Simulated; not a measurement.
**CO on a SiC(100) slab cut from the P6_3mc phase: a line through an energy map**

How does the energy of CO on a SiC(100) slab cut from the P6_3mc phase (16 atoms of substrate and one adsorbate in a 2 × 1 cell) vary with tilt of the C17-O18 axis from the surface normal, at azimuth of the C17-O18 axis from the first surface vector = 120°?

Program: an electronic-structure code. Level of theory: DFT PBE, scalar-relativistic, plane waves, PAW. These are calculated values, not measurements.

21 further runs of the same task are left out: 1 that didn't finish, 20 set aside as unsound or not needed. Runs told in other sessions of the task aren't counted.

**1. The structure to begin with**

Symmetry: P1, No. 1, triclinic system. The conventional cell has a = 5.074 Å, b = 6.184 Å, c = 21.469 Å, α = 90.00°, β = 90.00°, γ = 90.00°. Si (site symmetry 1) is surrounded by 3 C at 1.89 to 1.91 Å. C (site symmetry 1) is surrounded by 3 Si at 1.89 to 1.91 Å. Si (site symmetry 1) is surrounded by 4 C at 1.89 to 1.99 Å. Around C (site symmetry 1) lie 4 Si at 1.89 to 1.98 Å. Only part of the 18 independent sites is listed.

Structure file:

```cif
data_structure
_symmetry_space_group_name_H-M 'P 1'
_symmetry_Int_Tables_number 1
_cell_length_a 6.1840
_cell_length_b 5.0738
_cell_length_c 21.4687
_cell_angle_alpha 90.000
_cell_angle_beta 90.000
_cell_angle_gamma 90.000
_cell_volume 673.62
loop_
_atom_site_label
_atom_site_type_symbol
_atom_site_fract_x
_atom_site_fract_y
_atom_site_fract_z
_atom_site_occupancy
Si1 Si 0.00000 0.99544 0.18632 1
Si2 Si 0.50000 0.99544 0.18632 1
C1 C 0.00000 0.61956 0.18632 1
C2 C 0.50000 0.61956 0.18632 1
Si3 Si 0.25000 0.49544 0.22789 1
Si4 Si 0.75000 0.49544 0.22789 1
C3 C 0.25000 0.11956 0.22789 1
C4 C 0.75000 0.11956 0.22789 1
Si5 Si 0.25000 0.99367 0.31501 1
Si6 Si 0.75000 0.99367 0.31501 1
C5 C 0.25000 0.62504 0.31534 1
C6 C 0.75000 0.62504 0.31534 1
Si7 Si 0.00000 0.46505 0.34047 1
Si8 Si 0.50000 0.46505 0.34047 1
C7 C 0.00000 0.12382 0.34789 1
C8 C 0.50000 0.12382 0.34789 1
C9 C 0.91667 0.73797 0.39680 1
O1 O 0.89239 0.78921 0.44899 1
```

This is the geometry of the first run shown, built on a cell relaxed beforehand with the same method.

**2. The scan**

Atoms count from 1 in the order of the input.

CO stands on one site of a rigid substrate at a fixed height and bond length while its axis is turned; the height is held at 1.05 Å.

First coordinate, tilt of the C17-O18 axis from the surface normal: 7 values from 0 to 90 °. Second coordinate, azimuth of the C17-O18 axis from the first surface vector: 12 values from 0 to 330 °, periodic.

Nothing else is relaxed. Points are written as (first, second).

**3. Grid point (15°, 120°)**

The cell repeats along c, and a dipole correction in the vacuum removes the field between the copies.

The input, input.yaml:

```yaml
crystal:
  lattice:
    - [6.1840294415, 0.0, 0.0]
    - [0.0, 5.0738209075, 0.0]
    - [0.0, 0.0, 21.4686852809]
  atoms:
    - { symbol: Si, position: [0.0, 0.9954360492, 0.1863178834] }
    - { symbol: Si, position: [0.5, 0.9954360492, 0.1863178834] }
    - { symbol: C, position: [0.0, 0.6195639508, 0.1863178834] }
    - { symbol: C, position: [0.5, 0.6195639508, 0.1863178834] }
    - { symbol: Si, position: [0.25, 0.4954360492, 0.2278941492] }
    - { symbol: Si, position: [0.75, 0.4954360492, 0.2278941492] }
    - { symbol: C, position: [0.25, 0.1195639508, 0.2278941492] }
    - { symbol: C, position: [0.75, 0.1195639508, 0.2278941492] }
    - { symbol: Si, position: [0.25, 0.9936728878, 0.3150105301] }
    - { symbol: Si, position: [0.75, 0.9936728878, 0.3150105301] }
    - { symbol: C, position: [0.25, 0.6250368238, 0.3153399377] }
    - { symbol: C, position: [0.75, 0.6250368238, 0.3153399377] }
    - { symbol: Si, position: [0.0, 0.4650509809, 0.3404703165] }
    - { symbol: Si, position: [0.5, 0.4650509809, 0.3404703165] }
    - { symbol: C, position: [0.0, 0.1238203066, 0.3478874082] }
    - { symbol: C, position: [0.5, 0.1238203066, 0.3478874082] }
    - { symbol: C, position: [0.9166666667, 0.7379693704, 0.3967958526] }
    - { symbol: O, position: [0.8923920335, 0.7892141604, 0.4489869367] }
basis:
  ecutwfc: 420
kpoints:
  mp_grid: { grid: [5, 5, 1] }
hamiltonian:
  xc: pbe
  pseudopotentials: { kind: paw, paw: { folder: soft_1 } }
scf:
  occupations: { method: gaussian, width: 0.05 }
output:
  forces: true
  eigenvalues: true
efield:
  axis: 3
  dipole_correction: true
  ramp_width: 0.04
```

Launch:

```sh
> dft run input.yaml --threads 1 --pin off --max-ram 3072MiB --backend cpu --events-out ev --progress --plain --runs-dir out
```

What it wrote, cut to the lines that bear on the results:

```text
Warning: RAYON_NUM_THREADS=1 ignored (pool sized by the plan → 1); use --threads N
[...]
Pseudopotentials: kind: paw
Pseudopotential: Si, paw, valence charge 4, recommended cutoff 420 eV (normal), <dir>
Pseudopotential: C, paw, valence charge 4, recommended cutoff 420 eV (normal), <dir>
Pseudopotential: O, paw, valence charge 6, recommended cutoff 420 eV (normal), <dir>
Functional definition: PBE
[...]
Crystal: 18 atoms, lattice volume = 673.616 Å³
Basis set: ecut = 420 eV, 13239 PW (Γ), exchange–correlation on 90×72×288 points (8 copies of the dense FFT grid, shifted against one another)
Bands: 55, of which v1, the nominal top of the filled ones, is band 37 counted from 1 (36 counted from 0)
Symmetry: 1 space group operations
Space group: P1 (ITA 1), of the structure as read, at distance tolerance 8.8e-5 Å
k-points: 13 of 25 (time reversal used)
[...]
SCF iter   1: F=—  HF=-7921.045363 eV  |F-HF|=—  |Δ(HF+E_count)|=         —  Δρ=8.15e-2  dr2=6.51e1  ethr=3.10e-3  p=0.000 e·Å  D=1.31e-8 V/Å  ΔV_dip=-0.00 eV  dr2_dipole=1.05e-1  V_vac-E_F(+/−)=7.95/7.95 eV  ⟨swp⟩=9.5  Hψ=4626  notcnv=0  defer=51
[...]
SCF iter  13: F=-7902.650198 eV  HF=-7902.650198 eV  |F-HF|=2.89e-8  |Δ(HF+E_count)|=   4.47e-8  Δρ=2.56e-6  dr2=5.46e-8  ethr=1.35e-10  p=-0.037 e·Å  D=-9.97e-3 V/Å  ΔV_dip=0.21 eV  dr2_dipole=7.73e-12  V_vac-E_F(+/−)=5.14/4.93 eV  ⟨swp⟩=27.2  Hψ=6806  notcnv=0
[...]
SCF converged after 13 iterations
Free energy (F): -7902.650198 eV
[...]
E sigma→0 (E₀):  -7902.650198 eV
Fermi energy:    -0.938907 eV
Dipole field:    D = -0.009977 V/Å  (p = -0.037139 e·Å, saw-weighted, corrected)
Work function:   Φ+ = 5.1424 eV   Φ− = 4.9282 eV
Levels:          The Fermi level and band energies are counted from a zero that moves with the ramp; work functions are not
[...]
--- Forces (eV/Å), atoms counted from 1 ---
  atom   1  Si     0.03760422    -2.20382448     2.18647028
  atom   2  Si    -0.03147018    -2.19711296     1.87445833
  atom   3  C     -0.05510048     1.20856310     1.49268901
  atom   4  C      0.05646108     1.25287278     1.33147815
  atom   5  Si     0.21043382     0.88763259    -2.55410369
  atom   6  Si    -0.37999927     0.97576526    -2.89357164
  atom   7  C     -0.07684740     0.19117920    -0.89404279
  atom   8  C      0.03760197     0.07494672    -0.90924516
[...]
--- Band table (eV; the first three rows and the last of 13) ---
[...]
```

Run time: 59 s. Hardware: 1 thread of Intel Xeon Platinum 8488C (Sapphire Rapids), shared host; peak memory 0.89 GiB.

Read from this run: gap on the mesh 0.65 eV (a mesh can miss band crossings, so it may be none); dipole along +c -0.037 e·Å per cell.

**4. Grid point (30°, 120°)**

input.yaml, as its differences from that of step 3:

```diff
@@ -23,3 +23,3 @@
     - { symbol: C, position: [0.9166666667, 0.7379693704, 0.3967958526] }
-    - { symbol: O, position: [0.8923920335, 0.7892141604, 0.4489869367] }
+    - { symbol: O, position: [0.8697716765, 0.8369667027, 0.4435890985] }
 basis:
```

Launch:

```sh
> dft run input.yaml --threads 1 --pin off --max-ram 3072MiB --backend cpu --events-out ev --progress --plain --runs-dir out
```

What it wrote, cut to the lines that bear on the results:

```text
Warning: RAYON_NUM_THREADS=1 ignored (pool sized by the plan → 1); use --threads N
[...]
[... 5 set-up lines as earlier in the session ...]
[...]
Crystal: 18 atoms, lattice volume = 673.616 Å³
Basis set: ecut = 420 eV, 13239 PW (Γ), exchange–correlation on 90×72×288 points (8 copies of the dense FFT grid, shifted against one another)
Bands: 55, of which v1, the nominal top of the filled ones, is band 37 counted from 1 (36 counted from 0)
[... 2 set-up lines as earlier in the session ...]
k-points: 13 of 25 (time reversal used)
[...]
SCF converged after 12 iterations
Free energy (F): -7902.639673 eV
[...]
E sigma→0 (E₀):  -7902.639673 eV
Fermi energy:    -0.905948 eV
Dipole field:    D = -0.003567 V/Å  (p = -0.013279 e·Å, saw-weighted, corrected)
Work function:   Φ+ = 5.0225 eV   Φ− = 4.9459 eV
Levels:          The Fermi level and band energies are counted from a zero that moves with the ramp; work functions are not
[...]
--- Forces (eV/Å), atoms counted from 1 ---
  atom   1  Si     0.05210180    -2.20409233     2.18522067
  atom   2  Si    -0.04776912    -2.19245300     1.89505338
  atom   3  C     -0.05413432     1.21083494     1.49142089
  atom   4  C      0.07111314     1.22017605     1.34187603
  atom   5  Si     0.21150537     0.87379226    -2.53132066
  atom   6  Si    -0.31811027     0.95501368    -2.92649553
  atom   7  C     -0.03696382     0.18311277    -0.95337679
  atom   8  C      0.03264588     0.09444193    -0.89783801
[...]
--- Band table (eV; the first three rows and the last of 13) ---
[...]
```

Run time: 63 s. Hardware: 1 thread of Intel Xeon Platinum 8488C (Sapphire Rapids), shared host; peak memory 0.9 GiB.

From the log: gap on the mesh 0.65 eV (a mesh can miss band crossings, so it may be none); dipole along +c -0.013 e·Å per cell.

**5. Grid point (45°, 120°)**

input.yaml, as its differences from that of step 4:

```diff
@@ -23,3 +23,3 @@
     - { symbol: C, position: [0.9166666667, 0.7379693704, 0.3967958526] }
-    - { symbol: O, position: [0.8697716765, 0.8369667027, 0.4435890985] }
+    - { symbol: O, position: [0.8503471355, 0.8779727404, 0.4350023779] }
 basis:
```

Launch:

```sh
> dft run input.yaml --threads 1 --pin off --max-ram 3072MiB --backend cpu --events-out ev --progress --plain --runs-dir out
```

What it wrote, cut to the lines that bear on the results:

```text
[...]
SCF converged after 12 iterations
Free energy (F): -7902.292061 eV
[...]
E sigma→0 (E₀):  -7902.292061 eV
Fermi energy:    -0.787821 eV
Dipole field:    D = 0.008461 V/Å  (p = 0.031498 e·Å, saw-weighted, corrected)
Work function:   Φ+ = 4.7449 eV   Φ− = 4.9265 eV
Levels:          The Fermi level and band energies are counted from a zero that moves with the ramp; work functions are not
[...]
--- Forces (eV/Å), atoms counted from 1 ---
  atom   1  Si     0.06260285    -2.19878008     2.18995062
  atom   2  Si    -0.07171747    -2.17844600     1.89831337
  atom   3  C     -0.04691317     1.21203605     1.48662433
  atom   4  C      0.07554726     1.18331382     1.37127473
  atom   5  Si     0.19448020     0.83991603    -2.50941667
  atom   6  Si    -0.24872113     0.89881167    -2.93254417
  atom   7  C     -0.00100223     0.18172476    -1.00457536
  atom   8  C      0.03533377     0.12140437    -0.86759308
[...]
--- Band table (eV; the first three rows and the last of 13) ---
[...]
```

It took 71 s on 1 thread of Intel Xeon Platinum 8488C (Sapphire Rapids), shared host; peak memory 0.89 GiB.

This gives gap on the mesh 0.60 eV (a mesh can miss band crossings, so it may be none); dipole along +c 0.031 e·Å per cell.

**6. Grid point (60°, 120°)**

input.yaml, as its differences from that of step 5:

```diff
@@ -23,3 +23,3 @@
     - { symbol: C, position: [0.9166666667, 0.7379693704, 0.3967958526] }
-    - { symbol: O, position: [0.8503471355, 0.8779727404, 0.4350023779] }
+    - { symbol: O, position: [0.835442161, 0.9094377797, 0.4238119457] }
 basis:
```

Launch:

```sh
> dft run input.yaml --threads 1 --pin off --max-ram 3072MiB --backend cpu --events-out ev --progress --plain --runs-dir out
```

What it wrote, cut to the lines that bear on the results:

```text
[...]
SCF converged after 11 iterations
Free energy (F): -7901.539025 eV
[...]
E sigma→0 (E₀):  -7901.539025 eV
Fermi energy:    -0.595646 eV
Dipole field:    D = 0.023255 V/Å  (p = 0.086571 e·Å, saw-weighted, corrected)
Work function:   Φ+ = 4.3560 eV   Φ− = 4.8552 eV
Levels:          The Fermi level and band energies are counted from a zero that moves with the ramp; work functions are not
[...]
--- Forces (eV/Å), atoms counted from 1 ---
  atom   1  Si     0.05672597    -2.19143353     2.19923061
  atom   2  Si    -0.10131290    -2.14531419     1.88067481
  atom   3  C     -0.02776641     1.21767787     1.47967211
  atom   4  C      0.05978804     1.14589431     1.43412475
  atom   5  Si     0.15280493     0.78478352    -2.48892384
  atom   6  Si    -0.17103920     0.79748374    -2.89177610
  atom   7  C      0.01238231     0.20266184    -1.02345712
  atom   8  C      0.03968291     0.15546831    -0.83079065
[...]
--- Band table (eV; the first three rows and the last of 13) ---
[...]
```

Run time: 65 s. Hardware: 1 thread of Intel Xeon Platinum 8488C (Sapphire Rapids), shared host; peak memory 0.89 GiB.

This gives gap on the mesh 0.47 eV (a mesh can miss band crossings, so it may be none); dipole along +c 0.087 e·Å per cell.

**7. The run at (75°, 120°)**

input.yaml, as its differences from that of step 6:

```diff
@@ -23,3 +23,3 @@
     - { symbol: C, position: [0.9166666667, 0.7379693704, 0.3967958526] }
-    - { symbol: O, position: [0.835442161, 0.9094377797, 0.4238119457] }
+    - { symbol: O, position: [0.8260725024, 0.9292175304, 0.4107804115] }
 basis:
```

Launch:

```sh
> dft run input.yaml --threads 1 --pin off --max-ram 3072MiB --backend cpu --events-out ev --progress --plain --runs-dir out
```

What it wrote, cut to the lines that bear on the results:

```text
Warning: RAYON_NUM_THREADS=1 ignored (pool sized by the plan → 1); use --threads N
[...]
[... 5 set-up lines as earlier in the session ...]
[...]
Crystal: 18 atoms, lattice volume = 673.616 Å³
Basis set: ecut = 420 eV, 13239 PW (Γ), exchange–correlation on 90×72×288 points (8 copies of the dense FFT grid, shifted against one another)
Bands: 55, of which v1, the nominal top of the filled ones, is band 37 counted from 1 (36 counted from 0)
[... 2 set-up lines as earlier in the session ...]
k-points: 13 of 25 (time reversal used)
[...]
SCF converged after 11 iterations
Free energy (F): -7900.407633 eV
[...]
E sigma→0 (E₀):  -7900.407633 eV
Fermi energy:    -0.468499 eV
Dipole field:    D = 0.031144 V/Å  (p = 0.115940 e·Å, saw-weighted, corrected)
Work function:   Φ+ = 4.1228 eV   Φ− = 4.7914 eV
Levels:          The Fermi level and band energies are counted from a zero that moves with the ramp; work functions are not
[...]
--- Forces (eV/Å), atoms counted from 1 ---
  atom   1  Si    -0.00191636    -2.20003282     2.20523131
  atom   2  Si    -0.09345330    -2.12162382     1.87006842
  atom   3  C      0.01026921     1.24480239     1.47049363
  atom   4  C      0.01341198     1.15501603     1.51916479
  atom   5  Si     0.11556355     0.75859984    -2.50673953
  atom   6  Si    -0.11007811     0.68230354    -2.79539742
  atom   7  C     -0.04300424     0.26301399    -0.92993391
  atom   8  C      0.02531220     0.18951717    -0.83552979
[...]
--- Band table (eV; the first three rows and the last of 13) ---
[...]
```

It took 65 s on 1 thread of Intel Xeon Platinum 8488C (Sapphire Rapids), shared host; peak memory 0.89 GiB.

From the log: gap on the mesh 0.42 eV (a mesh can miss band crossings, so it may be none); dipole along +c 0.116 e·Å per cell.

**8. Grid point (90°, 120°)**

input.yaml, as its differences from that of step 7:

```diff
@@ -23,3 +23,3 @@
     - { symbol: C, position: [0.9166666667, 0.7379693704, 0.3967958526] }
-    - { symbol: O, position: [0.8260725024, 0.9292175304, 0.4107804115] }
+    - { symbol: O, position: [0.8228766863, 0.935964035, 0.3967958526] }
 basis:
```

Launch:

```sh
> dft run input.yaml --threads 1 --pin off --max-ram 3072MiB --backend cpu --events-out ev --progress --plain --runs-dir out
```

What it wrote, cut to the lines that bear on the results:

```text
Warning: RAYON_NUM_THREADS=1 ignored (pool sized by the plan → 1); use --threads N
[...]
[... 5 set-up lines as earlier in the session ...]
[...]
Crystal: 18 atoms, lattice volume = 673.616 Å³
Basis set: ecut = 420 eV, 13239 PW (Γ), exchange–correlation on 90×72×288 points (8 copies of the dense FFT grid, shifted against one another)
Bands: 55, of which v1, the nominal top of the filled ones, is band 37 counted from 1 (36 counted from 0)
[... 2 set-up lines as earlier in the session ...]
k-points: 13 of 25 (time reversal used)
[...]
SCF converged after 12 iterations
Free energy (F): -7898.853003 eV
[...]
E sigma→0 (E₀):  -7898.853003 eV
Fermi energy:    -0.464166 eV
Dipole field:    D = 0.027580 V/Å  (p = 0.102670 e·Å, saw-weighted, corrected)
Work function:   Φ+ = 4.1668 eV   Φ− = 4.7589 eV
Levels:          The Fermi level and band energies are counted from a zero that moves with the ramp; work functions are not
[...]
--- Forces (eV/Å), atoms counted from 1 ---
  atom   1  Si    -0.08388424    -2.21342927     2.19494476
  atom   2  Si    -0.02407362    -2.11058299     1.90789844
  atom   3  C      0.03935824     1.27800634     1.45106920
  atom   4  C     -0.01664099     1.19550320     1.54763691
  atom   5  Si     0.12191889     0.78710729    -2.53097799
  atom   6  Si    -0.07127441     0.55532637    -2.72032154
  atom   7  C     -0.12293925     0.30555722    -0.78230478
  atom   8  C     -0.00858208     0.21521078    -0.92511950
[...]
--- Band table (eV; the first three rows and the last of 13) ---
[...]
```

It took 75 s on 1 thread of Intel Xeon Platinum 8488C (Sapphire Rapids), shared host; peak memory 0.9 GiB.

Read from this run: gap on the mesh 0.41 eV (a mesh can miss band crossings, so it may be none); dipole along +c 0.103 e·Å per cell.

**9. What came out**

| tilt of the C17-O18 axis from the surface normal (°) | step | energy (eV) | slope (eV per °) | band gap on the k-mesh (eV) | dipole moment (e·Å) |
| --- | --- | --- | --- | --- | --- |
| 0 | – | 0.26 | −0.025 | 0.65 | −0.036 |
| 15 | 3 | 0.00 | −0.009 | 0.65 | −0.037 |
| 30 | 4 | 0.011 | 0.011 | 0.65 | −0.013 |
| 45 | 5 | 0.36 | 0.036 | 0.60 | 0.032 |
| 60 | 6 | 1.11 | 0.064 | 0.47 | 0.087 |
| 75 | 7 | 2.24 | 0.086 | 0.42 | 0.116 |
| 90 | 8 | 3.80 | 0.128 | 0.41 | 0.103 |

Energies count from the lowest point of the line. Rows without a step come from runs not printed here or follow by symmetry. Slopes come from the forces (and the stress, where the cell changes), not from differences of energies.

In words: Of the points computed the energy is lowest at 15°. A fit to energies and slopes at the lowest point and its two neighbours puts the minimum at 22.1°, with a curvature of about 0.0013 eV per °². The highest point computed, at 90°, lies 3.80 eV above the lowest. This is one cut through a surface in two coordinates; the map's lowest point lies off it.

These are semilocal Kohn-Sham gaps, which aren't the measured quantity. Such gaps usually fall short of the measured ones.
